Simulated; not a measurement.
# C₂H₈FNSi: single points with varied inputs, part 2 of 2

Gaussian basis; the settings change from run to run.

## 9. PBE0-DH/STO-3G

This run has charge -1, multiplicity 2, atoms shaken by 0.03 Å.

in.yaml

```yaml
crystal:
  periodic: [false, false, false]
  atoms:
    - {symbol: N, position_ang: [-0.384359, 1.598844, 1.426884]}
    - {symbol: C, position_ang: [-0.496180, 0.837207, 0.157833]}
    - {symbol: C, position_ang: [0.496528, -0.346589, 0.285670]}
    - {symbol: Si, position_ang: [0.270945, -1.639817, -1.046028]}
    - {symbol: F, position_ang: [0.592509, -0.979307, -2.508412]}
    - {symbol: H, position_ang: [0.511599, 2.069408, 1.451113]}
    - {symbol: H, position_ang: [-1.014449, 2.446378, 1.333232]}
    - {symbol: H, position_ang: [-1.529860, 0.415313, 0.133997]}
    - {symbol: H, position_ang: [-0.380306, 1.292563, -0.748306]}
    - {symbol: H, position_ang: [1.502494, -0.048046, 0.316306]}
    - {symbol: H, position_ang: [0.283355, -0.875699, 1.218023]}
    - {symbol: H, position_ang: [-1.104726, -2.090438, -1.191984]}
    - {symbol: H, position_ang: [1.270544, -2.791415, -0.881000]}
basis:
  gaussian: {orbitals: STO-3G}
total_charge: -1
magnetization: {spin_polarized: true, initial_magnetization: 1}
hamiltonian: {xc: {name: PBE0-DH}}
output: {forces: true}
```

Command:

```bash
dft run in.yaml --threads 4 --pin off --events-out ev --progress --plain --max-ram 10444MiB
```

The log of the run:

```text
Functional definition: PBE0-DH
  name "PBE0-DH"
  cite "Brémond & Adamo, J. Chem. Phys. 135, 024106 (2011) doi:10.1063/1.3604569"
  cite "Perdew, Burke & Ernzerhof, Phys. Rev. Lett. 77, 3865 (1996) doi:10.1103/PhysRevLett.77.3865"
  parameter a = 1/2
  parameter c = 1/8
  exchange = (1 - a)*pbe_x + a*exact_x
  correlation = (1 - c)*pbe_c + c*(mp2_os + mp2_ss)
491 factors; integrals over basis functions are off by at most 4.5e-5 eV
mean field evaluation 1: about -14087.4223 eV, gradient 1.4e1 eV
mean field evaluation 2: about -14087.5235 eV, gradient 1.4e1 eV
mean field evaluation 4: about -14089.4045 eV, gradient 1.2e0 eV
mean field evaluation 8: about -14089.4529 eV, gradient 1.8e-1 eV
mean field evaluation 16: about -14089.4578 eV, gradient 2.2e-3 eV
mean field evaluation 32: about -14089.4428 eV, gradient 1.1e0 eV
mean field -14089.45777840 eV, -517.7780231786 hartree, gradient 3.1e-6 eV, S^2 0.758877; 2 other end points of the search recorded, 0 dependent functions left out
9 core orbitals not correlated: weight in the atoms' cores, before any rotation towards them, 0.999 or more for the frozen orbitals, at most 0.000 for the correlated occupied ones
reference -14089.45779001 eV, -517.7780236052 hartree; 17, 16 occupied and 11, 12 virtual orbitals, 491 factors
second order -7.10927634 eV of doubles, -0.00000000 eV of singles
the calculation of the forces begins
Total energy: -14090.34644955 eV, -517.8106812411 hartree
Atom 0 at    -0.384359     1.598844     1.426884 Å, force    -2.898844     1.323760     1.062087 eV/Å
Atom 1 at    -0.496180     0.837207     0.157833 Å, force     1.060348    -4.496222     3.689567 eV/Å
Atom 2 at     0.496528    -0.346589     0.285670 Å, force    -2.566136     3.838695    -0.463828 eV/Å
Atom 3 at     0.270945    -1.639817    -1.046028 Å, force    -0.876217    -3.915250     3.569207 eV/Å
Atom 4 at     0.592509    -0.979307    -2.508412 Å, force     0.266350     0.418418    -0.458210 eV/Å
Atom 5 at     0.511599     2.069408     1.451113 Å, force     2.171285     0.524779    -0.342412 eV/Å
Atom 6 at    -1.014449     2.446378     1.333232 Å, force    -0.682147     0.843693     0.501929 eV/Å
Atom 7 at    -1.529860     0.415313     0.133997 Å, force     0.358983     0.175013     0.362611 eV/Å
Atom 8 at    -0.380306     1.292563    -0.748306 Å, force     0.834755     2.732223    -3.275199 eV/Å
Atom 9 at     1.502494    -0.048046     0.316306 Å, force     1.821573     1.094819     0.171204 eV/Å
Atom 10 at     0.283355    -0.875699     1.218023 Å, force    -0.149978     0.123909     0.100751 eV/Å
Atom 11 at    -1.104726    -2.090438    -1.191984 Å, force    -2.311559     0.111417    -2.303570 eV/Å
Atom 12 at     1.270544    -2.791415    -0.881000 Å, force     2.971586    -2.775254    -2.614137 eV/Å
Dipole moment:    -0.045695     0.932185    -0.104028 e Å
```

It took 2.4 s on 4 threads of Arm Neoverse V2, shared host.

Largest force 5.912 eV/Å, ⟨S²⟩ 0.759.

## 10. wB97/6-31++G**

Set apart from the defaults: multiplicity 3, high accuracy.

in.yaml

```yaml
crystal:
  periodic: [false, false, false]
  atoms:
    - {symbol: N, position_ang: [-0.392935, 1.653258, 1.376537]}
    - {symbol: C, position_ang: [-0.507825, 0.803946, 0.200163]}
    - {symbol: C, position_ang: [0.447970, -0.375274, 0.298816]}
    - {symbol: Si, position_ang: [0.290391, -1.623243, -1.069206]}
    - {symbol: F, position_ang: [0.633818, -0.932024, -2.477628]}
    - {symbol: H, position_ang: [0.539589, 2.045731, 1.434442]}
    - {symbol: H, position_ang: [-1.036801, 2.432846, 1.318515]}
    - {symbol: H, position_ang: [-1.538052, 0.434658, 0.158192]}
    - {symbol: H, position_ang: [-0.328110, 1.335081, -0.747189]}
    - {symbol: H, position_ang: [1.486318, -0.021144, 0.323413]}
    - {symbol: H, position_ang: [0.281523, -0.898139, 1.249224]}
    - {symbol: H, position_ang: [-1.098102, -2.143197, -1.168173]}
    - {symbol: H, position_ang: [1.242416, -2.747201, -0.882404]}
basis:
  gaussian: {orbitals: "6-31++G**"}
magnetization: {spin_polarized: true, initial_magnetization: 2}
hamiltonian: {xc: {name: wB97}}
accuracy: high
output: {forces: true}
```

Same command.

The log of the run:

```text
Functional definition: wB97
  name "wB97"
  cite "Chai & Head-Gordon, J. Chem. Phys. 128, 084106 (2008) doi:10.1063/1.2834918"
  cite "Becke, J. Chem. Phys. 107, 8554 (1997) doi:10.1063/1.475007"
  parameter omega = 0.4/bohr
  parameter cx1 = 1.13116
  parameter cx2 = -2.74915
  parameter cx3 = 12.0900
  parameter cx4 = -5.71642
  parameter css1 = -2.55352
  parameter css2 = 11.8926
  parameter css3 = -26.9452
  parameter css4 = 17.0927
  parameter cos1 = 3.99051
  parameter cos2 = -17.0066
  parameter cos3 = 1.07292
  parameter cos4 = 8.88211
  # The coefficients of nought are those of the uniform gas.
  exchange = spin_sum(e_x_unif_sr(omega)*poly(b97_u_x, 1, cx1, cx2, cx3, cx4)) + exact_x_lr(omega)
  correlation = spin_sum(e_c_pw_same_spin*poly(b97_u_same, 1, css1, css2, css3, css4))
      + integral(e_c_pw_opposite_spin*poly(b97_u_opposite, 1, cos1, cos2, cos3, cos4))
3239 factors; integrals over basis functions are off by at most 3.8e-9 eV
831 factors; integrals over basis functions are off by at most 2.6e-9 eV
mean field evaluation 1: about -14276.3468 eV, gradient 3.4e1 eV
mean field evaluation 2: about -14278.6098 eV, gradient 3.2e1 eV
mean field evaluation 4: about -14282.6588 eV, gradient 2.9e0 eV
mean field evaluation 8: about -14283.2186 eV, gradient 4.9e-1 eV
mean field evaluation 16: about -14283.2488 eV, gradient 8.0e-3 eV
mean field evaluation 32: about -14283.2488 eV, gradient 7.2e-6 eV
mean field -14283.24882584 eV, -524.8997128159 hartree, gradient 9.2e-8 eV, S^2 2.005214; 4 other end points of the search recorded, 0 dependent functions left out
the calculation of the forces begins
reference -14283.24882263 eV, -524.8997126980 hartree; 26, 24 occupied and 121, 123 virtual orbitals, 3239 factors
Total energy: -14283.24882263 eV, -524.8997126980 hartree
Atom 0 at    -0.392935     1.653258     1.376537 Å, force     0.073377    -0.342493    -3.688268 eV/Å
Atom 1 at    -0.507825     0.803946     0.200163 Å, force    -0.534025    -1.979013     1.358534 eV/Å
Atom 2 at     0.447970    -0.375274     0.298816 Å, force     0.435567    -0.028951     0.186894 eV/Å
Atom 3 at     0.290391    -1.623243    -1.069206 Å, force    -0.237302    -1.046778     0.359523 eV/Å
Atom 4 at     0.633818    -0.932024    -2.477628 Å, force     0.175609     0.552387    -0.758282 eV/Å
Atom 5 at     0.539589     2.045731     1.434442 Å, force     1.864280     0.308731     1.234766 eV/Å
Atom 6 at    -1.036801     2.432846     1.318515 Å, force    -1.733758     1.218086     0.970114 eV/Å
Atom 7 at    -1.538052     0.434658     0.158192 Å, force    -0.200121     0.218318    -0.116364 eV/Å
Atom 8 at    -0.328110     1.335081    -0.747189 Å, force     0.112680     0.996854     0.298399 eV/Å
Atom 9 at     1.486318    -0.021144     0.323413 Å, force     0.052897     0.016385     0.012466 eV/Å
Atom 10 at     0.281523    -0.898139     1.249224 Å, force     0.018339    -0.096781    -0.004805 eV/Å
Atom 11 at    -1.098102    -2.143197    -1.168173 Å, force    -0.004048     0.074064     0.054466 eV/Å
Atom 12 at     1.242416    -2.747201    -0.882404 Å, force    -0.023494     0.109190     0.092557 eV/Å
Dipole moment:    -0.089548    -1.142868    -0.001073 e Å
```

Wall time 41 s (4 threads of Arm Neoverse V2, shared host); peak memory 1.5 GiB.

Largest force 3.705 eV/Å, dipole 5.51 D, ⟨S²⟩ 2.005.

## 11. The runs in one table

```csv
level,charge,multiplicity,geometry,functions,energy (eV),time
wB97X/6-31G*,0,1,shaken,95,-14271.685,0.95 s
B2GP-PLYP/cc-pVTZ-DK,-1,2,"relaxed, point charge",266,-14308.939,18 s
B3LYP/cc-pVTZ,0,1,relaxed,266,-14294.615,2.3 s
RPA/ANO-RCC-VTZP,0,1,shaken,266,-14288.753,11 s
LC-wPBE/6-31++G**,0,1,relaxed,147,-14284.584,1.9 s
PBE-QIDH/aug-cc-pVTZ,0,1,relaxed,418,-14298.876,51 s
CAM-B3LYP/x2c-TZVPPall,0,3,relaxed,278,-14305.902,13 s
PBE0-DH/STO-3G,-1,2,shaken,37,-14090.346,2.4 s
wB97/6-31++G**,0,3,relaxed,147,-14283.249,41 s
```

## 12. Summary of results

This closing draws on all 2 parts.

| quantity | value |
| --- | --- |
| runs | 9 |
| quickest | wB97X/6-31G*, 0.95 s |
| slowest | PBE-QIDH/aug-cc-pVTZ, 51 s |
| spread of total energies, same state and geometry | 14.3 eV |
| dipole, same state and geometry | 1.10 to 1.13 D |

In words: PBE-QIDH/aug-cc-pVTZ took 54 times as long as wB97X/6-31G*. The jobs differ in tasks and options as well as level. Some of these runs are scalar-relativistic and others not, which shifts the totals of all-electron atoms past neon by eV; core potentials, where a basis has them, take the core out of the total altogether. At the PBE0-D4/def2-TZVP geometry and in the same state, runs without warnings or point charges leave forces up to 0.94 eV/Å (LC-wPBE/6-31++G**), against 43.4 eV/Å where the atoms were moved.
